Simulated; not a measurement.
# NiBi: magnetism under pressure and tension, part 3 of 4

Aim: scale the cell of NiBi and follow its moments, with and without spin polarisation. The runs shown use PAW.

DFT PBEsol; a Materials Project cell. Earlier steps stand in the parts before.

**18. Volume scaled by 1.1, PAW**

input.yaml reads:

```yaml
crystal:
  lattice:
    - [4.2508655343, 0.0, 0.0]
    - [-2.1254327671, 3.6813575408, 0.0]
    - [0.0, 0.0, 5.4130804413]
  atoms:
    - { symbol: Ni, position: [0.0, 0.0, 0.5], spin: 1.5 }
    - { symbol: Ni, position: [0.0, 0.0, 0.0], spin: 1.5 }
    - { symbol: Bi, position: [0.3333333333, 0.6666666667, 0.25] }
    - { symbol: Bi, position: [0.6666666667, 0.3333333333, 0.75] }
magnetization:
  spin_polarized: true
kpoints:
  mp_grid: { grid: [10, 10, 7] }
scf:
  occupations: { method: fermi_dirac, width: 0.05 }
  lower_state_search: "off"
hamiltonian:
  xc: pbesol
  pseudopotentials: { kind: paw }
output:
  forces: true
  stress: true
  eigenvalues: true
  populations: true
  write_density: true
  write_potential: true
  elf: true
  volumetric_format: npy
```

Command:

```bash
$ dft run input.yaml --threads 2 --pin off --max-ram 6144MiB --backend cpu --events-out ev --progress --plain --runs-dir out
```

What it wrote:

```text
Engine: dft
Pseudopotentials: kind: paw
Pseudopotential: Ni, paw, valence charge 18, recommended cutoff 420 eV (normal)
Pseudopotential: Bi, paw, valence charge 15, recommended cutoff 420 eV (normal)
Functional definition: PBEsol
  exchange = pbesol_x
  correlation = pbesol_c
Crystal: 4 atoms, lattice volume = 84.709 Å³
Basis set: ecut = 420 eV, 1645 PW (Γ), exchange–correlation on 60×60×80 points (8 copies of the dense FFT grid, shifted against one another)
Bands: 42, of which v1, the nominal top of the filled ones, is band 33 counted from 1 (32 counted from 0)
Symmetry: 24 space group operations
Space group: P63/mmc (ITA 194), of the structure as read, at distance tolerance 4.4e-5 Å
Magnetic group: BNS 194.263 (UNI 1493), of the structure as read, at distance tolerance 4.4e-5 Å
k-points: 56 of 700
Non-local potential: Ni, projectors of the file, l = 0: 3, l = 1: 2, l = 2: 3, l = 3: 1
Non-local potential: Bi, projectors of the file, l = 0: 2, l = 1: 2, l = 2: 2, l = 3: 2
PAW form: soft (Blöchl's): semilocal exchange-correlation on the pseudo side does not see the compensation charge
PAW frozen core: Ni, regenerated for the run's functional, and the local potential with it (the file was generated under x = pbe(κ = 0.804, μ = 0.2195149727645171), c = pbe(β = 0.06672455060314922))
PAW frozen core: Bi, regenerated for the run's functional, and the local potential with it (the file was generated under x = pbe(κ = 0.804, μ = 0.2195149727645171), c = pbe(β = 0.06672455060314922))
PAW one-centre angular grid: Ni, 590 points (default); XC on 64 Gauss nodes
PAW one-centre angular grid: Bi, 590 points (default); XC on 64 Gauss nodes
Initial density: superposition of atomic densities (chi_scale 0.1, normalization cell)
Starting moments: Σ|m| = 3 μB on 2 of 4 sites
Initial wavefunctions: pseudopotential atomic-orbital guess
Functional: x = pbesol(κ = 0.804, μ = 0.12345679012345678), c = pbesol(β = 0.046)
SCF iter   1: F=—  HF=-36096.933891 eV  |F-HF|=—  |Δ(HF+E_count)|=         —  Δρ=1.81e-1 (↑1.87e-2 ↓1.81e-1)  dr2=2.72e1  dr2_m=6.23e0  M=0.277 μB ∫|m|=0.454 μB  β_m=0.30  ethr=3.10e-3  ⟨swp⟩=7.4  Hψ=18995  notcnv=0  defer=17
preconditioner: auto → Kerker (q_TF=auto, 2.617 Å⁻¹)  [metal: Δε(μ)=0.027 eV  Ē_g=15.951 eV  σ=0.050 eV  W_gap=0.14  n_scr=22 (ndim 8)  ℏωp=28.5 eV  f_vac=0.000  D(μ)=1.68/eV (n_scr^D=8)]
spin=Collinear: Kerker preconditioning applied to the charge; magnetization (m = ρ↑ − ρ↓) channel mixes plain (no charge-response kernel on spin).
SCF iter   2: F=—  HF=-36094.621221 eV  |F-HF|=—  |Δ(HF+E_count)|=    2.31e0  Δρ=7.21e-2 (↑7.21e-2 ↓2.68e-2)  dr2=1.81e0  dr2_m=1.46e0  M=0.753 μB ∫|m|=0.964 μB  β_m=0.30  ethr=3.10e-3  ⟨swp⟩=3.5  Hψ=10715  notcnv=0  defer=326
SCF iter   3: F=—  HF=-36094.233300 eV  |F-HF|=—  |Δ(HF+E_count)|=   3.88e-1  Δρ=5.91e-2 (↑2.86e-2 ↓5.91e-2)  dr2=2.58e0  dr2_m=1.38e0  M=0.497 μB ∫|m|=0.636 μB  β_m=0.30  ethr=2.74e-3  ⟨swp⟩=2.1  Hψ=7630  notcnv=0  defer=304
SCF iter   4: F=—  HF=-36094.325579 eV  |F-HF|=—  |Δ(HF+E_count)|=   9.23e-2  Δρ=6.62e-2 (↑6.62e-2 ↓3.75e-2)  dr2=7.75e0  dr2_m=1.73e-1  M=0.889 μB ∫|m|=1.035 μB  β_m=0.30  ethr=2.74e-3  ⟨swp⟩=3.2  Hψ=7635  notcnv=0  defer=305
SCF iter   5: F=—  HF=-36093.771451 eV  |F-HF|=—  |Δ(HF+E_count)|=   5.54e-1  Δρ=2.43e-2 (↑2.43e-2 ↓2.21e-2)  dr2=2.86e-2  dr2_m=4.14e-1  M=0.564 μB ∫|m|=0.696 μB  β_m=0.30  ethr=2.74e-3  ⟨swp⟩=2.3  Hψ=6777  notcnv=0  defer=280
SCF iter   6: F=—  HF=-36093.835516 eV  |F-HF|=—  |Δ(HF+E_count)|=   6.41e-2  Δρ=2.77e-2 (↑2.77e-2 ↓5.94e-3)  dr2=4.25e-1  dr2_m=2.10e-1  M=0.568 μB ∫|m|=0.693 μB  β_m=0.30  ethr=4.33e-5  ⟨swp⟩=2.1  Hψ=8420  notcnv=0  defer=296
SCF iter   7: F=—  HF=-36093.794759 eV  |F-HF|=—  |Δ(HF+E_count)|=   4.08e-2  Δρ=2.36e-2 (↑1.03e-2 ↓2.36e-2)  dr2=1.07e-1  dr2_m=2.22e-1  M=0.443 μB ∫|m|=0.552 μB  β_m=0.30  ethr=4.33e-5  ⟨swp⟩=3.2  Hψ=9212  notcnv=0  defer=301
SCF iter   8: F=—  HF=-36093.814785 eV  |F-HF|=—  |Δ(HF+E_count)|=   2.00e-2  Δρ=1.75e-2 (↑1.01e-2 ↓1.75e-2)  dr2=3.25e-2  dr2_m=1.48e-1  M=0.404 μB ∫|m|=0.501 μB  β_m=0.30  ethr=4.33e-5  ⟨swp⟩=2.0  Hψ=6426  notcnv=0  defer=307
Mixer restart at iter 8: flushing history
spin-set hold released at iteration 8 (site moments contracting): the magnetisation degrees of freedom join the quasi-Newton model from the next iteration; the mixer history was flushed
SCF iter   9: F=—  HF=-36093.827425 eV  |F-HF|=—  |Δ(HF+E_count)|=   1.26e-2  Δρ=1.25e-2 (↑1.04e-2 ↓1.25e-2)  dr2=3.08e-3  dr2_m=1.01e-1  M=0.370 μB ∫|m|=0.457 μB  β_m=0.65  ethr=4.33e-5  ⟨swp⟩=2.0  Hψ=5417  notcnv=0  defer=307
SCF iter  10: F=—  HF=-36093.906129 eV  |F-HF|=—  |Δ(HF+E_count)|=   7.87e-2  Δρ=2.19e-2 (↑9.06e-3 ↓2.19e-2)  dr2=5.66e-1  dr2_m=3.34e-2  M=0.174 μB ∫|m|=0.229 μB  β_m=0.18  ethr=4.67e-6  ⟨swp⟩=2.8  Hψ=9483  notcnv=0  defer=307  recentre
SCF iter  11: F=—  HF=-36093.843242 eV  |F-HF|=—  |Δ(HF+E_count)|=   6.29e-2  Δρ=8.70e-3 (↑8.70e-3 ↓5.93e-3)  dr2=4.17e-3  dr2_m=4.14e-2  M=0.286 μB ∫|m|=0.350 μB  β_m=0.67  ethr=4.67e-6  ⟨swp⟩=3.0  Hψ=10777  notcnv=0  defer=311
SCF iter  12: F=—  HF=-36093.855016 eV  |F-HF|=—  |Δ(HF+E_count)|=   1.18e-2  Δρ=3.63e-3 (↑3.63e-3 ↓2.04e-3)  dr2=1.89e-2  dr2_m=7.84e-4  M=0.079 μB ∫|m|=0.093 μB  β_m=0.84  ethr=4.67e-6  ⟨swp⟩=2.0  Hψ=8700  notcnv=0  defer=309
SCF iter  13: F=—  HF=-36093.853915 eV  |F-HF|=—  |Δ(HF+E_count)|=   1.10e-3  Δρ=6.17e-4 (↑6.17e-4 ↓4.98e-4)  dr2=4.39e-4  dr2_m=7.96e-5  M=0.009 μB ∫|m|=0.010 μB  β_m=0.92  ethr=4.67e-6  ⟨swp⟩=2.0  Hψ=6805  notcnv=0  defer=309
SCF iter  14: F=—  HF=-36093.854086 eV  |F-HF|=—  |Δ(HF+E_count)|=   1.71e-4  Δρ=6.17e-4 (↑2.58e-4 ↓6.17e-4)  dr2=3.73e-4  dr2_m=5.87e-5  M=0.020 μB ∫|m|=0.023 μB  β_m=0.96  ethr=6.65e-7  ⟨swp⟩=1.5  Hψ=4957  notcnv=0  defer=309
SCF iter  15: F=—  HF=-36093.854094 eV  |F-HF|=—  |Δ(HF+E_count)|=   7.81e-6  Δρ=1.41e-4 (↑1.41e-4 ↓8.56e-5)  dr2=4.08e-6  dr2_m=9.43e-6  M=0.008 μB ∫|m|=0.009 μB  β_m=0.98  ethr=5.66e-7  ⟨swp⟩=1.5  Hψ=4933  notcnv=0  defer=309
SCF iter  16: F=—  HF=-36093.854117 eV  |F-HF|=—  |Δ(HF+E_count)|=   2.31e-5  Δρ=5.01e-5 (↑5.01e-5 ↓1.77e-5)  dr2=3.03e-6  dr2_m=2.58e-7  M=0.001 μB ∫|m|=0.001 μB  β_m=0.99  ethr=6.18e-9  ⟨swp⟩=2.1  Hψ=8038  notcnv=0  defer=309
SCF iter  17: F=—  HF=-36093.854117 eV  |F-HF|=—  |Δ(HF+E_count)|=   5.69e-8  Δρ=9.11e-6 (↑4.83e-6 ↓9.11e-6)  dr2=1.22e-7  dr2_m=6.68e-9  M=-0.000 μB ∫|m|=0.000 μB  β_m=0.92  ethr=4.59e-9  ⟨swp⟩=1.5  Hψ=4735  notcnv=0  defer=309
iter 18 did not close the SCF: its close was put off for a magnetic moment that had not settled (scf_convergence_deferred on its scf_iter line)
SCF iter  18: F=-36093.854117 eV  HF=-36093.854117 eV  |F-HF|=3.31e-8  |Δ(HF+E_count)|=   8.81e-9  Δρ=4.00e-6 (↑4.00e-6 ↓3.36e-6)  dr2=4.35e-8  dr2_m=8.93e-11  M=0.000 μB ∫|m|=0.000 μB  β_m=0.96  ethr=1.52e-10  ⟨swp⟩=14.6  Hψ=33639  notcnv=0
SCF iter  19: F=-36093.854117 eV  HF=-36093.854117 eV  |F-HF|=4.37e-11  |Δ(HF+E_count)|=   2.84e-9  Δρ=4.52e-7 (↑4.52e-7 ↓4.34e-7)  dr2=7.85e-10  dr2_m=4.95e-11  M=0.000 μB ∫|m|=0.000 μB  ethr=6.59e-11  ⟨swp⟩=6.1  Hψ=25674  notcnv=0
WARN: the starting moments were not kept: the SCF closed with an absolute magnetisation of 1.6e-5 μB, where they sum to 3 μB in size (2 sites). That is at most 0.1 of that sum. Measured as dr2_m measures the in/out step, that magnetisation stands 2.2e-10 eV from none, at or under the dr2_threshold of 1.0e-7 eV: it is no larger than a step whose dr2_m would equal this threshold. The system may hold no moment; this SCF shows only that its start led to no more than that. To try another start: raise the starting moments (crystal.atoms[].spin, magnetization.per_species, magnetization.initial_magnetization, or on a non-collinear deck that types none of these the spinor_matrix: blocks that start its atoms; where the total moment is fixed, keep their sum and leave initial_magnetization as it is; typed ones take the place of any that the run laid by itself, positive ones on a crystal's lanthanoids without a Hubbard term where scf.initial_density.shell_occupations: [] is typed) or, if the notice of its spin-set hold's release reads "site moments contracting" or "site moments show no strong build", lengthen the hold (scf.mixing.spin_hold: { on: { confirm: 4 } }). Each may lead to a state that holds a moment. A second SCF, from the converged charge density, with the starting moments and any scf.initial_density.shell_occupations laid on it anew, would have followed, and was not run: the deck does not ask for one (magnetization.retry_lost_moments is false, the default). To let it run, set magnetization.retry_lost_moments: true and run the deck again, where that key's refused combinations let it; where memory then withholds it, that run's warning says so.
SCF 1 converged in 19 iterations: F = -36093.854117 eV  dr2 = 7.85e-10
SCF converged after 19 iterations
Magnetization: 0.0000 μB (33.0000 up, 33.0000 down)
Absolute magnetization: 0.0000 μB (∫|ρ↑−ρ↓|, with the PAW one-centre terms)
Spin contamination: 0.0000 ħ² per cell (⟨S²⟩ above its minimum at these occupations)
Per-site moments (μB) at R_I (Å): [(5.589651467468693e-6, 1.116447841018125), (5.589651467445132e-6, 1.116447841018125), (-4.4030381562891727e-7, 1.1560768538473425), (-4.403038155558341e-7, 1.1560768538473425)]
Free energy (F): -36093.854117 eV
Harris-Foulkes:  -36093.854117 eV  (|F-HF|=4.37e-11)
Internal energy: -36093.827280 eV  (E = F + TS)
E sigma→0 (E₀):  -36093.840699 eV
Entropy (-TS):   -0.026837 eV (-6.709 meV/atom)
Fermi energy:    12.826545 eV
--- Per-component energies (eV) ---
  E_band       = -863.789157
  E_kinetic    = 1172.133622
  E_local      = -11781.187007  (includes V_loc(G=0)·N_el)
  E_nonlocal   = 2412.589845
  E_hartree    = 4742.075839
  E_xc         = -465.113141
  E_vxc        = -501.474023  (∫ρ·V_xc dr)
  E_paw        = -24224.990403  (= ΣΔE_a)
  E_vpaw       = -1650.004673  (= ΣTr[D̂ρ^β])
  E_aug_tail   = 0.000079  (compensation charges beyond the density's cutoff)
  E_ewald      = -7949.910196
  E_core_change = 0.574082  (= ΣΔE_core)
  E_smearing   = -0.026837  (= −TS)
  E_closure    = 0.000000  (closes the sum)
  Σ components = -36093.854117   (vs F -36093.854117, Δ=0.00e0)
--- Forces (eV/Å), atoms counted from 1 ---
  atom   1  Ni     0.00000000    -0.00000000     0.00000000
  atom   2  Ni     0.00000000     0.00000000     0.00000000
  atom   3  Bi    -0.00000000     0.00000000     0.00000000
  atom   4  Bi     0.00000000    -0.00000000     0.00000000
  max |Σ_I F_I| component: 1.16e-18 eV/Å
--- Stress (GPa, compression-positive) ---
       -8.988139      -0.000000      -0.000000
       -0.000000      -8.988139      -0.000000
       -0.000000      -0.000000      -9.866193
  P = ⅓ Tr σ = -9.2808 GPa (-92.808 kbar)
--- Band table (eV; the first three rows and the last of 112) ---
  k-point 0 ↑: bands = ["-89.5526", "-89.5490", "-50.1499", "-50.1127", "-50.1127", "-50.1086", "-50.1086", "-50.1037", "-9.7937", "-9.7937", "-9.7650", "-9.7318", "-9.7294", "-9.7294", "-9.7264", "-9.7264", "-9.7015", "-9.7015", "0.0620", "3.1159", "7.8343", "9.8810", "9.8810", "10.4822", "11.0873", "11.0873", "11.4809", "11.4809", "12.0033", "12.0033", "12.9929", "13.5989", "13.5989", "15.0627", "15.0627", "15.5012", "15.5741", "16.6323", "19.2510", "19.2510", "20.1514", "20.1514"]
  k-point 1 ↑: bands = ["-89.5524", "-89.5492", "-50.1476", "-50.1125", "-50.1125", "-50.1088", "-50.1088", "-50.1060", "-9.7927", "-9.7927", "-9.7631", "-9.7345", "-9.7345", "-9.7332", "-9.7257", "-9.7257", "-9.6982", "-9.6982", "0.1569", "2.8294", "8.2425", "9.9420", "9.9420", "10.5523", "11.1223", "11.1223", "11.3790", "11.3790", "11.9059", "11.9059", "12.8399", "13.7770", "13.7770", "14.9619", "15.0512", "15.0512", "15.7273", "16.8261", "19.0410", "19.0410", "19.7818", "19.7818"]
  k-point 2 ↑: bands = ["-89.5519", "-89.5497", "-50.1412", "-50.1124", "-50.1119", "-50.1119", "-50.1094", "-50.1094", "-9.7886", "-9.7886", "-9.7580", "-9.7503", "-9.7503", "-9.7373", "-9.7167", "-9.7167", "-9.6957", "-9.6957", "0.4383", "2.1925", "9.2178", "10.1192", "10.1192", "10.7344", "11.0979", "11.0979", "11.2220", "11.2220", "11.7281", "11.7281", "12.4985", "13.7950", "14.1649", "14.1649", "14.9981", "14.9981", "16.2966", "17.0518", "18.6808", "18.6808", "19.1365", "19.1365"]
  k-point 55 ↓: bands = ["-89.5512", "-89.5504", "-50.1319", "-50.1217", "-50.1112", "-50.1112", "-50.1103", "-50.1103", "-9.7779", "-9.7771", "-9.7708", "-9.7417", "-9.7246", "-9.7181", "-9.7151", "-9.7124", "-9.7084", "-9.7053", "2.2014", "2.2907", "8.1377", "8.3403", "8.7707", "9.2594", "10.8931", "10.9191", "11.2861", "11.4938", "11.5050", "11.5399", "11.8069", "11.8150", "12.0346", "12.1043", "16.1314", "16.6903", "18.9847", "19.0797", "19.7266", "19.8064", "20.8323", "21.1752"]
--- Löwdin populations: 4 sites ---
  site symbol       q [e]    m [muB]
     0     Ni     17.6342     0.0000
     1     Ni     17.6342     0.0000
     2     Bi     15.1568    -0.0000
     3     Bi     15.1568    -0.0000
  spilling = 0.006334 (of n_electrons = 66.000000)
```

Wall time 17 s (2 threads of AMD EPYC 7R43 (Zen 3), shared host); peak memory 0.61 GiB.

In short: total moment 0.00 μB; site moments Ni1 0.00, Ni2 0.00, Bi3 0.00, Bi4 0.00 μB; pressure -9.28 GPa; no gap.

Density in a lattice plane of the grid's cell (edges 4.25 and 5.41 Å, at 0.000 of the third edge), which holds Ni.

Ten even steps from ' ' (0.12 e/Å³) to '@' (60.81 e/Å³):
```
++--..                          ..--
..                                  
                                    
                                    
                                    
                                    
                                    
..                                  
++--..                          ..--
@@**..                          ..**
++--..                          ..--
..                                  
                                    
                                    
                                    
                                    
                                    
..                                  
++--..                          ..--
@@**..                          ..**
```
Columns run along the first of these edges and rows up along the second, over one cell in 18 and 20 even steps from the bottom left corner. Atoms in the plane (fractional): Ni at (0.00, 0.50), Ni at (0.00, 0.00).

ELF in the same plane.

Values, 12 rows by 10 columns:
```
0.41 0.29 0.18 0.25 0.28 0.28 0.28 0.25 0.18 0.29
0.18 0.17 0.23 0.32 0.35 0.35 0.35 0.32 0.23 0.17
0.29 0.29 0.32 0.35 0.36 0.38 0.36 0.35 0.32 0.29
0.18 0.17 0.23 0.32 0.35 0.35 0.35 0.32 0.23 0.17
0.41 0.29 0.18 0.25 0.28 0.28 0.28 0.25 0.18 0.29
0.73 0.43 0.20 0.22 0.24 0.21 0.24 0.22 0.20 0.43
0.41 0.29 0.18 0.25 0.28 0.28 0.28 0.25 0.18 0.29
0.18 0.17 0.23 0.32 0.35 0.35 0.35 0.32 0.23 0.17
0.29 0.29 0.32 0.35 0.36 0.38 0.36 0.35 0.32 0.29
0.18 0.17 0.23 0.32 0.35 0.35 0.35 0.32 0.23 0.17
0.41 0.29 0.18 0.25 0.28 0.28 0.28 0.25 0.18 0.29
0.73 0.43 0.20 0.22 0.24 0.21 0.24 0.22 0.20 0.43
```
Columns run along the first of these edges and rows up along the second, over one cell in 10 and 12 even steps from the bottom left corner. Atoms in the plane (fractional): Ni at (0.00, 0.50), Ni at (0.00, 0.00).

Both are smooth fields of the valence electrons: close to the nuclei they are not physical.

**19. Volume scaled by 1.1, no spin polarisation, PAW**

input.yaml reads:

```yaml
crystal:
  lattice:
    - [4.2508655343, 0.0, 0.0]
    - [-2.1254327671, 3.6813575408, 0.0]
    - [0.0, 0.0, 5.4130804413]
  atoms:
    - { symbol: Ni, position: [0.0, 0.0, 0.5] }
    - { symbol: Ni, position: [0.0, 0.0, 0.0] }
    - { symbol: Bi, position: [0.3333333333, 0.6666666667, 0.25] }
    - { symbol: Bi, position: [0.6666666667, 0.3333333333, 0.75] }
kpoints:
  mp_grid: { grid: [10, 10, 7] }
scf:
  occupations: { method: fermi_dirac, width: 0.05 }
  lower_state_search: "off"
hamiltonian:
  xc: pbesol
  pseudopotentials: { kind: paw }
output:
  forces: true
  stress: true
  eigenvalues: true
```

Command:

```bash
$ dft run input.yaml --threads 2 --pin off --max-ram 6144MiB --backend cpu --events-out ev --progress --plain --runs-dir out
```

What it wrote, shortened:

```text
[...]
[... 4 set-up lines as earlier in the session ...]
[...]
Crystal: 4 atoms, lattice volume = 84.709 Å³
Basis set: ecut = 420 eV, 1645 PW (Γ), exchange–correlation on 60×60×80 points (8 copies of the dense FFT grid, shifted against one another)
[...]
  atom   1  Ni    -0.00000000     0.00000000     0.00000000
  atom   2  Ni     0.00000000     0.00000000    -0.00000000
  atom   3  Bi    -0.00000000     0.00000000     0.00000000
  atom   4  Bi     0.00000000    -0.00000000     0.00000000
[...]
--- Stress (GPa, compression-positive) ---
       -8.988022       0.000000      -0.000000
       -0.000000      -8.988022      -0.000000
       -0.000000      -0.000000      -9.865993
  P = ⅓ Tr σ = -9.2807 GPa (-92.807 kbar)
--- Band table (eV; the first three rows and the last of 56) ---
[...]
```

It took 3.5 s on 2 threads of AMD EPYC 7R43 (Zen 3), shared host; peak memory 0.52 GiB.

Result: pressure -9.28 GPa; no gap.

[end of part 3 of 4]
